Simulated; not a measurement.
# CH6NOSi radical: one molecule under many settings

Aim: run CH6NOSi radical under a spread of inputs, and see what each costs and gives.

Program: an electronic-structure code, Gaussian basis. Level of theory: the settings change from run to run. These are calculated values, not measurements.

## Step 1: The geometry

The structure was relaxed beforehand with PBE0-D4 in a triple-zeta def2 set.

10 atoms, charge 0, spin multiplicity 2.

Atoms are counted from 1 here; the program's logs count them from 0.

Bond lengths: C1–Si2 1.857 Å, C1–H5 1.092 Å, C1–H6 1.092 Å, C1–H7 1.093 Å, Si2–N3 1.747 Å, Si2–O4 1.642 Å, Si2–H8 1.496 Å, N3–H9 1.022 Å, O4–H10 0.958 Å. Angles: Si2–C1–H5 110.7°, Si2–C1–H6 111.1°, Si2–C1–H7 109.8°, H5–C1–H6 108.7°, H5–C1–H7 108.1°, H6–C1–H7 108.3°, C1–Si2–N3 114.3°, C1–Si2–O4 106.5°, C1–Si2–H8 111.4°, N3–Si2–O4 109.0°, N3–Si2–H8 104.6°, O4–Si2–H8 111.0°, Si2–N3–H9 114.1°, Si2–O4–H10 116.9°.

## Step 2: HF/aug-cc-pVTZ

Options: multiplicity 4, high accuracy.

Input file in.yaml:

```yaml
crystal:
  periodic: [false, false, false]
  atoms:
    - {symbol: C, position_ang: [0.075618, 1.321824, 0.308134]}
    - {symbol: Si, position_ang: [-0.277069, -0.455136, -0.101768]}
    - {symbol: N, position_ang: [0.904814, -1.199257, -1.150630]}
    - {symbol: O, position_ang: [-0.310081, -1.266333, 1.325077]}
    - {symbol: H, position_ang: [1.069039, 1.426169, 0.749756]}
    - {symbol: H, position_ang: [0.021547, 1.949769, -0.583939]}
    - {symbol: H, position_ang: [-0.657185, 1.688318, 1.031144]}
    - {symbol: H, position_ang: [-1.574178, -0.600255, -0.831843]}
    - {symbol: H, position_ang: [1.061018, -0.695841, -2.025882]}
    - {symbol: H, position_ang: [-0.230426, -2.220459, 1.282953]}
basis:
  gaussian: {orbitals: aug-cc-pVTZ}
magnetization: {spin_polarized: true, initial_magnetization: 3}
hamiltonian: {xc: {name: HF}}
accuracy: high
output: {forces: true}
```

On the command line:

```bash
dft run in.yaml --threads 4 --pin off --events-out ev --progress --plain --max-ram 10444MiB
```

The log of the run, shortened:

```text
Functional definition: HF
  name "HF"
  cite "Fock, Z. Phys. 61, 126 (1930) doi:10.1007/BF01340294"
  parent pbe
[...]
4983 factors; integrals over basis functions are off by at most 3.9e-9 eV
[...]
mean field -12504.32144040 eV, -459.5253372014 hartree, gradient 6.7e-8 eV, S^2 3.767571; 0 other end points of the search recorded, 0 dependent functions left out
[...]
reference -12504.32144040 eV, -459.5253372014 hartree; 22, 19 occupied and 304, 307 virtual orbitals, 4983 factors
Total energy: -12504.32144040 eV, -459.5253372014 hartree
Atom 0 at     0.075618     1.321824     0.308134 Å, force     0.708667     0.340449    -0.464485 eV/Å
Atom 1 at    -0.277069    -0.455136    -0.101768 Å, force    -3.171026     0.710786     3.648524 eV/Å
Atom 2 at     0.904814    -1.199257    -1.150630 Å, force     0.461377    -0.094537    -0.331270 eV/Å
Atom 3 at    -0.310081    -1.266333     1.325077 Å, force     0.355632    -0.983176    -0.970053 eV/Å
Atom 4 at     1.069039     1.426169     0.749756 Å, force    -0.300423     0.048977    -0.142222 eV/Å
Atom 5 at     0.021547     1.949769    -0.583939 Å, force     0.075168    -0.180199     0.298338 eV/Å
Atom 6 at    -0.657185     1.688318     1.031144 Å, force     0.046488    -0.393002    -0.162673 eV/Å
Atom 7 at    -1.574178    -0.600255    -0.831843 Å, force     0.723521    -0.200309    -0.095362 eV/Å
Atom 8 at     1.061018    -0.695841    -2.025882 Å, force     1.304286    -0.165571    -2.107768 eV/Å
Atom 9 at    -0.230426    -2.220459     1.282953 Å, force    -0.203690     0.916582     0.326971 eV/Å
Dipole moment:    -0.544096    -0.191638     1.192131 e Å
```

Run time: 77 s. Hardware: 4 threads of Arm Neoverse V1, shared host; peak memory 3.5 GiB.

Largest force 4.886 eV/Å, dipole 6.36 D, ⟨S²⟩ 3.768.

## Step 3: PBEsol/aug-cc-pVDZ

This run has restricted open-shell orbitals, relativity set to none.

Edit in.yaml of step 2 so:

```diff
@@ -14,6 +14,4 @@
 basis:
-  gaussian: {orbitals: aug-cc-pVTZ}
-magnetization: {spin_polarized: true, initial_magnetization: 3}
-hamiltonian: {xc: {name: HF}}
-accuracy: high
-output: {forces: true}
+  gaussian: {orbitals: aug-cc-pVDZ}
+magnetization: {spin_polarized: false, initial_magnetization: 1}
+hamiltonian: {xc: {name: PBEsol}, pseudopotentials: {relativity: none}}
```

Same command.

The log of the run:

```text
Functional definition: PBEsol
  name "PBEsol"
  cite "Perdew et al., Phys. Rev. Lett. 100, 136406 (2008) doi:10.1103/PhysRevLett.100.136406"
  cite "Perdew, Burke & Ernzerhof, Phys. Rev. Lett. 77, 3865 (1996) doi:10.1103/PhysRevLett.77.3865"
  parent pbesol
  exchange = pbesol_x
  correlation = pbesol_c
1354 factors; their error is unknown
mean field evaluation 1: about -12489.7119 eV, gradient 9.2e1 eV
mean field evaluation 2: about -12417.1541 eV, gradient 1.8e2 eV
mean field evaluation 4: about -12505.6284 eV, gradient 3.1e1 eV
mean field evaluation 8: about -12508.1763 eV, gradient 4.0e-1 eV
mean field evaluation 16: about -12508.1218 eV, gradient 5.5e-4 eV
mean field evaluation 32: about -12507.9224 eV, gradient 7.9e0 eV
mean field -12508.12182997 eV, -459.6649989418 hartree, gradient 6.9e-5 eV, S^2 0.750000; 4 other end points of the search recorded, 0 dependent functions left out
reference -12508.12191600 eV, -459.6650021035 hartree; 21, 20 occupied and 129, 130 virtual orbitals, 1354 factors
Total energy: -12508.12191600 eV, -459.6650021035 hartree
```

It took 3.9 s on 4 threads of Arm Neoverse V1, shared host; peak memory 0.44 GiB.

## Step 4: B97M-V/aug-cc-pVTZ

This run has density fitting with cc-pVTZ-jkfit.

Edit in.yaml of step 3 so:

```diff
@@ -14,4 +14,5 @@
 basis:
-  gaussian: {orbitals: aug-cc-pVDZ}
-magnetization: {spin_polarized: false, initial_magnetization: 1}
-hamiltonian: {xc: {name: PBEsol}, pseudopotentials: {relativity: none}}
+  gaussian: {orbitals: aug-cc-pVTZ, fitting: {mean_field: cc-pVTZ-jkfit}}
+magnetization: {spin_polarized: true, initial_magnetization: 1}
+hamiltonian: {xc: {name: B97M-V}}
+output: {forces: true}
```

The command is unchanged.

The log of the run, shortened:

```text
Functional definition: B97M-V
  name "B97M-V"
  cite "Mardirossian & Head-Gordon, J. Chem. Phys. 142, 074111 (2015) doi:10.1063/1.4907719"
  cite "Becke, J. Chem. Phys. 107, 8554 (1997) doi:10.1063/1.475007"
  cite "Vydrov & Van Voorhis, J. Chem. Phys. 133, 244103 (2010) doi:10.1063/1.3521275"
  # Of w^i u^j: cxij and so on, Table III.
[...]
  gx(w, u) = cx00 + cx01*u + cx02*u^2 + (cx10 + cx11*u)*w
  gss(w, u) = css00 + css02*u^2 + css10*w + (css32*w^3 + css42*w^4)*u^2
  gos(w, u) = cos00 + cos01*u + cos03*u^3 + cos10*w + cos32*w^3*u^2
[...]
      + integral(e_c_pw_mod_opposite_spin*gos(b97_w_opposite, b97_u_opposite)) + vv10(b, c)
538 factors; integrals over basis functions are off by at most 7.3e-1 eV
[...]
mean field -12549.27562886 eV, -461.1773731561 hartree, gradient 2.1e-5 eV, S^2 0.755233; 2 other end points of the search recorded, 0 dependent functions left out
[...]
Atom 0 at     0.075618     1.321824     0.308134 Å, force    -0.003612     0.138667     0.050005 eV/Å
Atom 1 at    -0.277069    -0.455136    -0.101768 Å, force     0.050501     0.065502    -0.043458 eV/Å
Atom 2 at     0.904814    -1.199257    -1.150630 Å, force     0.038397     0.090299    -0.176101 eV/Å
Atom 3 at    -0.310081    -1.266333     1.325077 Å, force     0.021472    -0.170012     0.043945 eV/Å
Atom 4 at     1.069039     1.426169     0.749756 Å, force    -0.202808    -0.011499    -0.088848 eV/Å
Atom 5 at     0.021547     1.949769    -0.583939 Å, force     0.015274    -0.123396     0.196759 eV/Å
Atom 6 at    -0.657185     1.688318     1.031144 Å, force     0.157934    -0.053161    -0.142994 eV/Å
Atom 7 at    -1.574178    -0.600255    -0.831843 Å, force    -0.025239     0.003385    -0.007814 eV/Å
Atom 8 at     1.061018    -0.695841    -2.025882 Å, force    -0.030561    -0.106481     0.167132 eV/Å
Atom 9 at    -0.230426    -2.220459     1.282953 Å, force    -0.021357     0.166696     0.001373 eV/Å
Dipole moment:    -0.022826     0.186609    -0.156248 e Å
```

Wall time 23 s (4 threads of Arm Neoverse V1, shared host); peak memory 0.79 GiB.

Largest force 0.233 eV/Å, dipole 1.17 D, ⟨S²⟩ 0.755.

## Step 5: BHLYP/pcseg-2

This run has charge -1, multiplicity 1.

Edit in.yaml of step 4 so:

```diff
@@ -14,5 +14,4 @@
 basis:
-  gaussian: {orbitals: aug-cc-pVTZ, fitting: {mean_field: cc-pVTZ-jkfit}}
-magnetization: {spin_polarized: true, initial_magnetization: 1}
-hamiltonian: {xc: {name: B97M-V}}
-output: {forces: true}
+  gaussian: {orbitals: pcseg-2}
+total_charge: -1
+hamiltonian: {xc: {name: BHLYP}}
```

The command is unchanged.

The log of the run:

```text
Functional definition: BHLYP
  name "BHLYP"
  cite "Becke, J. Chem. Phys. 98, 1372 (1993) doi:10.1063/1.464304"
  cite "Becke, Phys. Rev. A 38, 3098 (1988) doi:10.1103/PhysRevA.38.3098"
  cite "Lee, Yang & Parr, Phys. Rev. B 37, 785 (1988) doi:10.1103/PhysRevB.37.785"
  parameter a = 0.5
  exchange = (1 - a)*b88_x + a*exact_x
  correlation = lyp_c
1140 factors; their error is unknown
mean field evaluation 1: about -12543.9449 eV, gradient 5.8e1 eV
mean field evaluation 2: about -12532.4197 eV, gradient 8.4e1 eV
mean field evaluation 4: about -12550.7569 eV, gradient 4.7e0 eV
mean field evaluation 8: about -12550.9275 eV, gradient 3.8e-1 eV
mean field evaluation 16: about -12550.9277 eV, gradient 4.9e-5 eV
mean field -12550.92767596 eV, -461.2380847671 hartree, gradient 4.9e-5 eV, S^2 0.000000; 0 other end points of the search recorded, 0 dependent functions left out
reference -12550.92787379 eV, -461.2380920373 hartree; 21, 21 occupied and 187, 187 virtual orbitals, 1140 factors
Total energy: -12550.92787379 eV, -461.2380920373 hartree
```

Wall time 1.6 s (4 threads of Arm Neoverse V1, shared host); peak memory 0.44 GiB.

## Step 6: PBE-QIDH/STO-3G

Edit in.yaml of step 5 so:

```diff
@@ -14,4 +14,5 @@
 basis:
-  gaussian: {orbitals: pcseg-2}
-total_charge: -1
-hamiltonian: {xc: {name: BHLYP}}
+  gaussian: {orbitals: STO-3G}
+magnetization: {spin_polarized: true, initial_magnetization: 1}
+hamiltonian: {xc: {name: PBE-QIDH}}
+output: {forces: true}
```

Same command.

The log of the run, shortened:

```text
Functional definition: PBE-QIDH
  name "PBE-QIDH"
  cite "Brémond, Sancho-García, Pérez-Jiménez & Adamo, J. Chem. Phys. 141, 031101 (2014) doi:10.1063/1.4890314"
  cite "Perdew, Burke & Ernzerhof, Phys. Rev. Lett. 77, 3865 (1996) doi:10.1103/PhysRevLett.77.3865"
[...]
384 factors; integrals over basis functions are off by at most 3.4e-5 eV
[...]
mean field -12379.18877331 eV, -454.9267965038 hartree, gradient 8.5e-6 eV, S^2 0.754944; 0 other end points of the search recorded, 0 dependent functions left out
8 core orbitals not correlated: weight in the atoms' cores, before any rotation towards them, 1.000 or more for the frozen orbitals, at most 0.000 for the correlated occupied ones
reference -12379.18878040 eV, -454.9267967642 hartree; 13, 12 occupied and 9, 10 virtual orbitals, 384 factors
second order -4.69814517 eV of doubles, -0.00000000 eV of singles
[...]
Atom 0 at     0.075618     1.321824     0.308134 Å, force    -0.085277    -0.048105     0.066174 eV/Å
Atom 1 at    -0.277069    -0.455136    -0.101768 Å, force    -2.003648     0.354690    -1.088846 eV/Å
Atom 2 at     0.904814    -1.199257    -1.150630 Å, force     1.023620    -2.095620     0.978630 eV/Å
Atom 3 at    -0.310081    -1.266333     1.325077 Å, force    -0.198008     2.247985     1.795393 eV/Å
Atom 4 at     1.069039     1.426169     0.749756 Å, force    -0.067799     0.081195    -0.034147 eV/Å
Atom 5 at     0.021547     1.949769    -0.583939 Å, force     0.028771     0.009005     0.091381 eV/Å
Atom 6 at    -0.657185     1.688318     1.031144 Å, force     0.093443     0.064225    -0.057063 eV/Å
Atom 7 at    -1.574178    -0.600255    -0.831843 Å, force     0.984815     0.253696     0.635071 eV/Å
Atom 8 at     1.061018    -0.695841    -2.025882 Å, force     0.010191     1.328945    -1.539291 eV/Å
Atom 9 at    -0.230426    -2.220459     1.282953 Å, force     0.213892    -2.196017    -0.847301 eV/Å
Dipole moment:    -0.103936     0.149582    -0.210936 e Å
```

Wall time 1.6 s (4 threads of Arm Neoverse V1, shared host); peak memory 0.44 GiB.

Largest force 2.884 eV/Å, dipole 1.34 D, ⟨S²⟩ 0.755.

## Step 7: PBE0-DH/6-31++G**

Options: density fitting with cc-pVTZ-jkfit, a grid of angular degree 11, high accuracy.

Edit in.yaml of step 6 so:

```diff
@@ -14,5 +14,5 @@
 basis:
-  gaussian: {orbitals: STO-3G}
+  gaussian: {orbitals: "6-31++G**", fitting: {mean_field: cc-pVTZ-jkfit}, final_grid: {core_spheres: 5, valence_spheres: 4, degree: 11}}
 magnetization: {spin_polarized: true, initial_magnetization: 1}
-hamiltonian: {xc: {name: PBE-QIDH}}
-output: {forces: true}
+hamiltonian: {xc: {name: PBE0-DH}}
+accuracy: high
```

The command is unchanged.

The log of the run, shortened:

```text
Functional definition: PBE0-DH
  name "PBE0-DH"
  cite "Brémond & Adamo, J. Chem. Phys. 135, 024106 (2011) doi:10.1063/1.3604569"
  cite "Perdew, Burke & Ernzerhof, Phys. Rev. Lett. 77, 3865 (1996) doi:10.1103/PhysRevLett.77.3865"
[...]
538 factors; integrals over basis functions are off by at most 1.2e-1 eV
[...]
mean field -12537.58149123 eV, -460.7476215248 hartree, gradient 4.4e-8 eV, S^2 0.754898; 2 other end points of the search recorded, 0 dependent functions left out
8 core orbitals not correlated: weight in the atoms' cores, before any rotation towards them, 1.000 or more for the frozen orbitals, at most 0.000 for the correlated occupied ones
reference -12537.58149567 eV, -460.7476216879 hartree; 13, 12 occupied and 95, 96 virtual orbitals, 538 factors
second order -19.00734195 eV of doubles, -0.00000000 eV of singles
Total energy: -12539.95741341 eV, -460.8349350546 hartree
```

Run time: 2.1 s. Hardware: 4 threads of Arm Neoverse V1, shared host; peak memory 0.44 GiB.

⟨S²⟩ 0.755.

## Step 8: SPW92/aug-cc-pVDZ

Set apart from the defaults: multiplicity 4.

Edit in.yaml of step 7 so:

```diff
@@ -14,5 +14,5 @@
 basis:
-  gaussian: {orbitals: "6-31++G**", fitting: {mean_field: cc-pVTZ-jkfit}, final_grid: {core_spheres: 5, valence_spheres: 4, degree: 11}}
-magnetization: {spin_polarized: true, initial_magnetization: 1}
-hamiltonian: {xc: {name: PBE0-DH}}
-accuracy: high
+  gaussian: {orbitals: aug-cc-pVDZ}
+magnetization: {spin_polarized: true, initial_magnetization: 3}
+hamiltonian: {xc: {name: SPW92}}
+output: {forces: true}
```

Launched as before.

The log of the run, shortened:

```text
Functional definition: SPW92
  name "SPW92"
  cite "Dirac, Proc. Camb. Phil. Soc. 26, 376 (1930) doi:10.1017/S0305004100016108"
  cite "Slater, Phys. Rev. 81, 385 (1951) doi:10.1103/PhysRev.81.385"
  cite "Perdew & Wang, Phys. Rev. B 45, 13244 (1992) doi:10.1103/PhysRevB.45.13244"
[...]
1354 factors; their error is unknown
[...]
mean field -12474.13712051 eV, -458.4160839050 hartree, gradient 1.4e-5 eV, S^2 3.755411; 8 other end points of the search recorded, 0 dependent functions left out
[...]
reference -12474.13716892 eV, -458.4160856841 hartree; 22, 19 occupied and 128, 131 virtual orbitals, 1354 factors
Total energy: -12474.13716892 eV, -458.4160856841 hartree
Atom 0 at     0.075618     1.321824     0.308134 Å, force     0.398262    -0.303090    -0.497513 eV/Å
Atom 1 at    -0.277069    -0.455136    -0.101768 Å, force     0.120837     0.400481     1.747599 eV/Å
Atom 2 at     0.904814    -1.199257    -1.150630 Å, force    -0.280686    -0.349744     0.807681 eV/Å
Atom 3 at    -0.310081    -1.266333     1.325077 Å, force    -0.571112     1.284792     1.214375 eV/Å
Atom 4 at     1.069039     1.426169     0.749756 Å, force     0.409631    -0.010338     0.147653 eV/Å
Atom 5 at     0.021547     1.949769    -0.583939 Å, force     0.032908     0.323044    -0.655786 eV/Å
Atom 6 at    -0.657185     1.688318     1.031144 Å, force    -0.668840    -0.091812     0.544743 eV/Å
Atom 7 at    -1.574178    -0.600255    -0.831843 Å, force    -0.361294    -0.187688    -0.583015 eV/Å
Atom 8 at     1.061018    -0.695841    -2.025882 Å, force     0.901924     0.658467    -2.626686 eV/Å
Atom 9 at    -0.230426    -2.220459     1.282953 Å, force     0.018370    -1.724111    -0.099052 eV/Å
Dipole moment:    -0.363367     0.484737     0.312395 e Å
```

Wall time 7.5 s (4 threads of Arm Neoverse V1, shared host); peak memory 0.44 GiB.

Largest force 2.854 eV/Å, dipole 3.27 D, ⟨S²⟩ 3.755.

## Step 9: wB97/def2-TZVPD

Set apart from the defaults: charge +1, multiplicity 1, high accuracy.

Edit in.yaml of step 8 so:

```diff
@@ -14,5 +14,5 @@
 basis:
-  gaussian: {orbitals: aug-cc-pVDZ}
-magnetization: {spin_polarized: true, initial_magnetization: 3}
-hamiltonian: {xc: {name: SPW92}}
-output: {forces: true}
+  gaussian: {orbitals: def2-TZVPD}
+total_charge: 1
+hamiltonian: {xc: {name: wB97}}
+accuracy: high
```

Same command.

The log of the run, shortened:

```text
Functional definition: wB97
  name "wB97"
  cite "Chai & Head-Gordon, J. Chem. Phys. 128, 084106 (2008) doi:10.1063/1.2834918"
  cite "Becke, J. Chem. Phys. 107, 8554 (1997) doi:10.1063/1.475007"
[...]
  # The coefficients of nought are those of the uniform gas.
[...]
      + integral(e_c_pw_opposite_spin*poly(b97_u_opposite, 1, cos1, cos2, cos3, cos4))
3533 factors; integrals over basis functions are off by at most 3.9e-9 eV
861 factors; integrals over basis functions are off by at most 1.8e-9 eV
[...]
mean field -12539.95111858 eV, -460.8347037238 hartree, gradient 4.9e-8 eV, S^2 0.000000; 0 other end points of the search recorded, 0 dependent functions left out
reference -12539.95111709 eV, -460.8347036688 hartree; 20, 20 occupied and 191, 191 virtual orbitals, 3533 factors
Total energy: -12539.95111709 eV, -460.8347036688 hartree
```

It took 26 s on 4 threads of Arm Neoverse V1, shared host; peak memory 1.6 GiB.

## Step 10: PBE-QIDH/STO-3G

Edit in.yaml of step 9 so:

```diff
@@ -14,5 +14,4 @@
 basis:
-  gaussian: {orbitals: def2-TZVPD}
-total_charge: 1
-hamiltonian: {xc: {name: wB97}}
-accuracy: high
+  gaussian: {orbitals: STO-3G}
+magnetization: {spin_polarized: true, initial_magnetization: 1}
+hamiltonian: {xc: {name: PBE-QIDH}}
```

Same command.

The log of the run, shortened:

```text
Functional definition: PBE-QIDH
  name "PBE-QIDH"
  cite "Brémond, Sancho-García, Pérez-Jiménez & Adamo, J. Chem. Phys. 141, 031101 (2014) doi:10.1063/1.4890314"
  cite "Perdew, Burke & Ernzerhof, Phys. Rev. Lett. 77, 3865 (1996) doi:10.1103/PhysRevLett.77.3865"
[...]
384 factors; integrals over basis functions are off by at most 3.4e-5 eV
[...]
mean field -12379.18877331 eV, -454.9267965038 hartree, gradient 8.5e-6 eV, S^2 0.754944; 0 other end points of the search recorded, 0 dependent functions left out
8 core orbitals not correlated: weight in the atoms' cores, before any rotation towards them, 1.000 or more for the frozen orbitals, at most 0.000 for the correlated occupied ones
reference -12379.18878040 eV, -454.9267967642 hartree; 13, 12 occupied and 9, 10 virtual orbitals, 384 factors
second order -4.69814517 eV of doubles, -0.00000000 eV of singles
Total energy: -12380.75482879 eV, -454.9843479809 hartree
```

Run time: 0.65 s. Hardware: 4 threads of Arm Neoverse V1, shared host; peak memory 0.44 GiB.

⟨S²⟩ 0.755.

## Step 11: The runs in one table

| level | charge | multiplicity | geometry | functions | energy (eV) | time |
| --- | --- | --- | --- | --- | --- | --- |
| HF/aug-cc-pVTZ | 0 | 4 | relaxed | 326 | -12504.321 | 77 s |
| PBEsol/aug-cc-pVDZ | 0 | 2 | relaxed | 150 | -12508.122 | 3.9 s |
| B97M-V/aug-cc-pVTZ | 0 | 2 | relaxed | 326 | -12549.276 | 23 s |
| BHLYP/pcseg-2 | -1 | 1 | relaxed | 208 | -12550.928 | 1.6 s |
| PBE-QIDH/STO-3G | 0 | 2 | relaxed | 30 | -12380.755 | 1.6 s |
| PBE0-DH/6-31++G** | 0 | 2 | relaxed | 116 | -12539.957 | 2.1 s |
| SPW92/aug-cc-pVDZ | 0 | 4 | relaxed | 150 | -12474.137 | 7.5 s |
| wB97/def2-TZVPD | 1 | 1 | relaxed | 211 | -12539.951 | 26 s |
| PBE-QIDH/STO-3G | 0 | 2 | relaxed | 30 | -12380.755 | 0.65 s |

## Step 12: Summary of results

| quantity | value |
| --- | --- |
| runs | 9 |
| quickest | PBE-QIDH/STO-3G, 0.65 s |
| slowest | HF/aug-cc-pVTZ, 77 s |
| spread of total energies, same state and geometry | 168.5 eV |
| dipole, same state and geometry | 1.17 to 1.34 D |

**Reading.** Run time spans a factor of 119, from PBE-QIDH/STO-3G to HF/aug-cc-pVTZ. The jobs differ in tasks and options as well as level. The totals spread over 169 eV; they can't be compared across methods or bases. At the PBE0-D4/def2-TZVP geometry and in the same state, runs without warnings or point charges leave forces up to 2.88 eV/Å (PBE-QIDH/STO-3G).
